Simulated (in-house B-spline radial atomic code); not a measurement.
# Fm¹⁰⁺: excited configurations

Aim: the energies of several excited configurations of Fm¹⁰⁺ above a reference configuration, each from its own self-consistent run.

Program: in-house B-spline radial atomic code version 1. Level of theory: Dirac-Hartree-Fock, average of configuration, Fermi nucleus, basis-set limit. These are calculated values, not measurements, unless marked.

### Step 1. The system

* element: fermium (Z = 100)
* charge: +10
* electrons: 90
* configuration: [Rn] 5f4
* Hamiltonian: Dirac-Coulomb
* nucleus: Fermi, rms radius 5.885 fm

Outer shells as boxes (Hund's rule):

[Rn] 5f4
```
[Rn] core
5f [↑ ][↑ ][↑ ][↑ ][  ][  ][  ]
```

The boxes draw the filling by Hund's rule, which heavy ions in jj coupling don't follow; these runs average over all states of the configuration.

The run's settings:

```ini
Z = 100
electrons = 90.0
configuration = [Rn] 5f4
hamiltonian = dirac
method = hf
spin_polarised = False
nucleus = fermi
rms_radius = 5.885171946257791
mass_number = 257
atomic_mass = 257.095105419
speed_of_light = 137.035999084
```

From the earlier run of the reference: total energy -34837.170039 hartree. Levels, eight at most:

| orbital | occupation | energy (eV) | <r> (bohr) |
| --- | --- | --- | --- |
| 5p3/2 | 4 | -474.99 | 0.6555 |
| 5d3/2 | 4 | -344.60 | 0.7083 |
| 5d5/2 | 6 | -328.81 | 0.7318 |
| 6s1/2 | 2 | -230.80 | 1.137 |
| 6p1/2 | 2 | -197.28 | 1.203 |
| 5f5/2 | 1.71429 | -186.30 | 0.8733 |
| 5f7/2 | 2.28571 | -183.52 | 0.8867 |
| 6p3/2 | 4 | -171.79 | 1.346 |

### Step 2. Run with [Xe] 4f13 5d10 5f4 6s2 6p5 7s1 7p1

Changes to the settings of step 1:

```diff
@@ -2,3 +2,3 @@
 electrons = 90.0
-configuration = [Rn] 5f4
+configuration = [Xe] 4f13 5d10 5f4 6s2 6p5 7s1 7p1
 hamiltonian = dirac
```

From the run's result record (rounded, not every field):

```text
{
  "status": "converged",
  "iterations": 9,
  "energy [hartree]": {"total": -34809.2631832, "kinetic": 44792.8704091, "nuclear": -91156.2569362, "coulomb": 12083.3343133, "exact_exchange": -529.210969369},
  "breit [hartree]": {"gaunt": 57.26803, "retardation": -5.973485, "frequency_dependence": -1.510718},
  "qed [hartree]": {"self_energy": 49.25664, "uehling": -14.09092, "wichmann_kroll": 0.8183991},
  "recoil [hartree]": 0.04034037,
  "total_with_corrections [hartree]": -34723.4548962,
  "orbitals [hartree, bohr; first row names the columns]": [
    ["name", "occ", "eps", "<r>"],
    ["1s1/2", 2.0, -5265.0157, 0.012005],
    ["2s1/2", 2.0, -1030.7211, 0.049468],
    ["2p1/2", 2.0, -996.31482, 0.03957],
    ["2p3/2", 4.0, -781.32246, 0.050919],
    ["3s1/2", 2.0, -277.14234, 0.12928],
    ["3p1/2", 2.0, -261.38831, 0.1209],
    ["3p3/2", 4.0, -210.31043, 0.14108],
    ["3d3/2", 4.0, -186.00652, 0.12123],
    ["3d5/2", 6.0, -176.26688, 0.12703],
    ["4s1/2", 2.0, -82.02759, 0.27816],
    ["4p1/2", 2.0, -74.681367, 0.27519],
    ["4p3/2", 4.0, -60.536395, 0.31223],
    ["4d3/2", 4.0, -48.992504, 0.30576],
    ["4d5/2", 6.0, -46.458713, 0.31645],
    ["5s1/2", 2.0, -25.405238, 0.56141],
    ["5p1/2", 2.0, -22.227378, 0.57725],
    ["5p3/2", 4.0, -18.427671, 0.64875],
    ["4f5/2", 5.5714, -31.379857, 0.29854],
    ["4f7/2", 7.4286, -30.681862, 0.30357],
    ["5d3/2", 4.0, -13.577557, 0.69563],
    ["5d5/2", 6.0, -12.973189, 0.71822],
    ["5f5/2", 1.7143, -7.6178331, 0.83884],
    ["5f7/2", 2.2857, -7.5059544, 0.85113],
    ["6s1/2", 2.0, -9.01384, 1.1066],
    ["6p1/2", 1.6667, -7.7722483, 1.1677],
    ["6p3/2", 3.3333, -6.7686199, 1.3042],
    ["7s1/2", 1.0, -4.2790682, 2.0296],
    ["7p1/2", 0.33333, -3.8244117, 2.1766],
    ["7p3/2", 0.66667, -3.5089998, 2.3652]
  ],
  "sum_r [bohr^k]": {"-1": 911.8583, "1": 40.29951, "2": 37.85864},
  "energy_minus_base [hartree]": 27.9068559,
  "energy_minus_base_with_corrections [hartree]": 27.9204474
}
```

It took 2.3 s on 1 thread, shared host.

energy_minus_base is the energy less that of the reference run.

### Step 3. Configuration [Xe] 4f12 5d10 5f4 6s2 6p6 7g1 8p1

Changes to the settings of step 2:

```diff
@@ -2,3 +2,3 @@
 electrons = 90.0
-configuration = [Xe] 4f13 5d10 5f4 6s2 6p5 7s1 7p1
+configuration = [Xe] 4f12 5d10 5f4 6s2 6p6 7g1 8p1
 hamiltonian = dirac
```

Main fields:

```text
{
  "status": "converged",
  "iterations": 9,
  "energy [hartree]": {"total": -34781.7381515, "kinetic": 44769.9455181, "nuclear": -90983.6728089, "coulomb": 11957.7165881, "exact_exchange": -525.7274488},
  "breit [hartree]": {"gaunt": 57.27971, "retardation": -5.976781, "frequency_dependence": -1.512842},
  "qed [hartree]": {"self_energy": 49.26443, "uehling": -14.09184, "wichmann_kroll": 0.8184645},
  "recoil [hartree]": 0.04035712,
  "total_with_corrections [hartree]": -34695.9166469,
  "orbitals [hartree, bohr; first row names the columns]": [
    ["name", "occ", "eps", "<r>"],
    ["1s1/2", 2.0, -5266.7687, 0.012005],
    ["2s1/2", 2.0, -1032.577, 0.04947],
    ["2p1/2", 2.0, -998.14897, 0.039573],
    ["2p3/2", 4.0, -783.18557, 0.050923],
    ["3s1/2", 2.0, -279.08295, 0.12927],
    ["3p1/2", 2.0, -263.3255, 0.12088],
    ["3p3/2", 4.0, -212.23565, 0.14104],
    ["3d3/2", 4.0, -187.9276, 0.12119],
    ["3d5/2", 6.0, -178.18873, 0.12699],
    ["4s1/2", 2.0, -83.654316, 0.27747],
    ["4p1/2", 2.0, -76.307229, 0.2744],
    ["4p3/2", 4.0, -62.056173, 0.31107],
    ["4d3/2", 4.0, -50.503855, 0.30431],
    ["4d5/2", 6.0, -47.94308, 0.31485],
    ["5s1/2", 2.0, -26.408659, 0.55672],
    ["5p1/2", 2.0, -23.212285, 0.57098],
    ["5p3/2", 4.0, -19.311678, 0.64048],
    ["4f5/2", 5.1429, -32.993004, 0.29593],
    ["4f7/2", 6.8571, -32.284111, 0.30083],
    ["5d3/2", 4.0, -14.407569, 0.68553],
    ["5d5/2", 6.0, -13.778857, 0.70736],
    ["5f5/2", 1.7143, -8.3337904, 0.81546],
    ["5f7/2", 2.2857, -8.2116985, 0.82716],
    ["6s1/2", 2.0, -9.6065526, 1.0925],
    ["6p1/2", 2.0, -8.3030222, 1.1486],
    ["6p3/2", 4.0, -7.2475916, 1.2785],
    ["7g7/2", 0.44444, -1.5052516, 4.4855],
    ["7g9/2", 0.55556, -1.5043696, 4.4886],
    ["8p1/2", 0.33333, -2.4836892, 3.3496],
    ["8p3/2", 0.66667, -2.3220273, 3.5781]
  ],
  "sum_r [bohr^k]": {"-1": 910.1325, "1": 44.43367, "2": 64.96804},
  "energy_minus_base [hartree]": 55.4318875,
  "energy_minus_base_with_corrections [hartree]": 55.4586967
}
```

Wall time 2.4 s (1 thread, shared host).

### Step 4. Run with [Xe] 4f14 5d10 5f3 6s2 6p5 7p2

Changes to the settings of step 3:

```diff
@@ -2,3 +2,3 @@
 electrons = 90.0
-configuration = [Xe] 4f12 5d10 5f4 6s2 6p6 7g1 8p1
+configuration = [Xe] 4f14 5d10 5f3 6s2 6p5 7p2
 hamiltonian = dirac
```

Main fields:

```text
{
  "status": "converged",
  "iterations": 9,
  "energy [hartree]": {"total": -34830.6830875, "kinetic": 44809.7486901, "nuclear": -91257.7213263, "coulomb": 12150.267589, "exact_exchange": -532.978040183},
  "breit [hartree]": {"gaunt": 57.2684, "retardation": -5.971978, "frequency_dependence": -1.510014},
  "qed [hartree]": {"self_energy": 49.24342, "uehling": -14.08766, "wichmann_kroll": 0.818218},
  "recoil [hartree]": 0.04033014,
  "total_with_corrections [hartree]": -34744.8823695,
  "orbitals [hartree, bohr; first row names the columns]": [
    ["name", "occ", "eps", "<r>"],
    ["1s1/2", 2.0, -5263.9576, 0.012005],
    ["2s1/2", 2.0, -1029.5901, 0.049466],
    ["2p1/2", 2.0, -995.20268, 0.039569],
    ["2p3/2", 4.0, -780.18957, 0.050917],
    ["3s1/2", 2.0, -275.95012, 0.1293],
    ["3p1/2", 2.0, -260.20275, 0.12091],
    ["3p3/2", 4.0, -209.13513, 0.14112],
    ["3d3/2", 4.0, -184.83297, 0.12126],
    ["3d5/2", 6.0, -175.09303, 0.12707],
    ["4s1/2", 2.0, -81.115091, 0.2788],
    ["4p1/2", 2.0, -73.775737, 0.27591],
    ["4p3/2", 4.0, -59.728215, 0.31328],
    ["4d3/2", 4.0, -48.192319, 0.30712],
    ["4d5/2", 6.0, -45.683552, 0.31795],
    ["5s1/2", 2.0, -25.060289, 0.56539],
    ["5p1/2", 2.0, -21.902194, 0.58175],
    ["5p3/2", 4.0, -18.181176, 0.65412],
    ["4f5/2", 6.0, -30.481555, 0.30106],
    ["4f7/2", 8.0, -29.793513, 0.30622],
    ["5d3/2", 4.0, -13.357841, 0.70334],
    ["5d5/2", 6.0, -12.770451, 0.72624],
    ["5f5/2", 1.2857, -7.502619, 0.85403],
    ["5f7/2", 1.7143, -7.3966868, 0.86639],
    ["6s1/2", 2.0, -8.9735146, 1.1144],
    ["6p1/2", 1.6667, -7.7488014, 1.1741],
    ["6p3/2", 3.3333, -6.7565511, 1.3083],
    ["7p1/2", 0.66667, -3.7979512, 2.1897],
    ["7p3/2", 1.3333, -3.4876839, 2.3812]
  ],
  "sum_r [bohr^k]": {"-1": 912.8729, "1": 40.31939, "2": 39.00405},
  "energy_minus_base [hartree]": 6.48695157,
  "energy_minus_base_with_corrections [hartree]": 6.49297403
}
```

Run time: 1.8 s. Hardware: 1 thread, shared host.

### Step 5. Energies above the reference

| net move | configuration | energy above the reference (eV) | with Breit, QED, recoil (eV) | largest <r> (bohr) |
| --- | --- | --- | --- | --- |
| 5f, 6p → 2×7p | [Xe] 4f14 5d10 5f3 6s2 6p5 7p2 | 176.52 | 176.68 | 2.38 |
| 4f, 6p → 7p, 7s | [Xe] 4f13 5d10 5f4 6s2 6p5 7s1 7p1 | 759.38 | 759.75 | 2.37 |
| 2×4f → 7g, 8p | [Xe] 4f12 5d10 5f4 6s2 6p6 7g1 8p1 | 1508.38 | 1509.11 | 4.49 |

What this shows: The energies run from 176.52 eV (5f, 6p → 2×7p) to 1508.38 eV (2×4f → 7g, 8p). 3 of them lie more than 2 % above the ionisation threshold that Koopmans' theorem gives (171.79 eV), where such states can decay by emitting an electron. Two partly filled shells share a symmetry and can mix in the average, which may lower the energy, for: 5f, 6p → 2×7p; 4f, 6p → 7p, 7s; 2×4f → 7g, 8p. These are averages over configurations, without correlation, not spectroscopic levels.
